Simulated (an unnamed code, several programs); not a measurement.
Li2MgZrO4 (I-4m2) from a database of computed structures, relaxed with r2SCAN in the unnamed code (plane waves, PAW): it is tetragonal, I-4m2 (No. 119); conventional cell a = 4.209 Å, c = 8.954 Å, 9.91 Å³ an atom. Li has 6 O at 2.11–2.40 Å; Li has 6 O at 2.11–2.36 Å; Mg has 6 O at 2.11–2.12 Å; Zr has 6 O at 2.07–2.11 Å; O has 1 Zr at 2.07 Å and 2 Mg at 2.11 Å and 3 Li at 2.11–2.40 Å; O has 3 Li at 2.11–2.36 Å and 2 Zr at 2.11 Å and 1 Mg at 2.12 Å. The cell was then scaled with its shape and fractional coordinates held, which makes it stiffer than a relaxed compression. Calculated for a static, non-magnetic cell.

```tsv
V (Å³/atom)	E (meV/atom)
9.317	21.57
9.912	0.00
10.209	4.58
10.507	17.46
```

**Question.** Pass a cubic E = c₀ + c₁u + c₂u² + c₃u³, with u = V − 9.986 Å³, through these points.

**Answer.** c₀ = 0.29, c₁ = +7.883, c₂ = 53.033, c₃ = -9.4165 (meV and Å³).

**Question.** Where is the minimum, and what bulk modulus follows?

**Answer.** dE/du = 0 at u = -0.073, so V₀ = 9.91 Å³. B = V₀ d²E/dV² = 9.91 × (2c₂ + 6c₃u) = 9.91 × 110.185 = 1092 meV/Å³, and 1 meV/Å³ is 0.16022 GPa: 175 GPa. A third-order Birch-Murnaghan fit to all five points gives 9.91 Å³ and 174 GPa.

**Question.** Predict the energy and the pressure at the withheld volume, 9.614 Å³.

**Answer.** With u = -0.372: E ≈ 5.18 meV and P = −dE/dV ≈ +5.68 GPa. The run gives 5.12 meV and, from its stress, +5.65 GPa.

Cost: 5 of the runs behind this (r2SCAN single point; inputs of 8 atoms) took 14 to 17 s of wall time each (median 16 s), on 2 threads of Arm Neoverse V2. Launch command: `dft run input.yaml --threads 2 --pin off --max-ram 3686MiB --backend cpu --events-out ev --progress --plain --runs-dir out`. The hosts were shared with other jobs. The unnamed code was a development build.
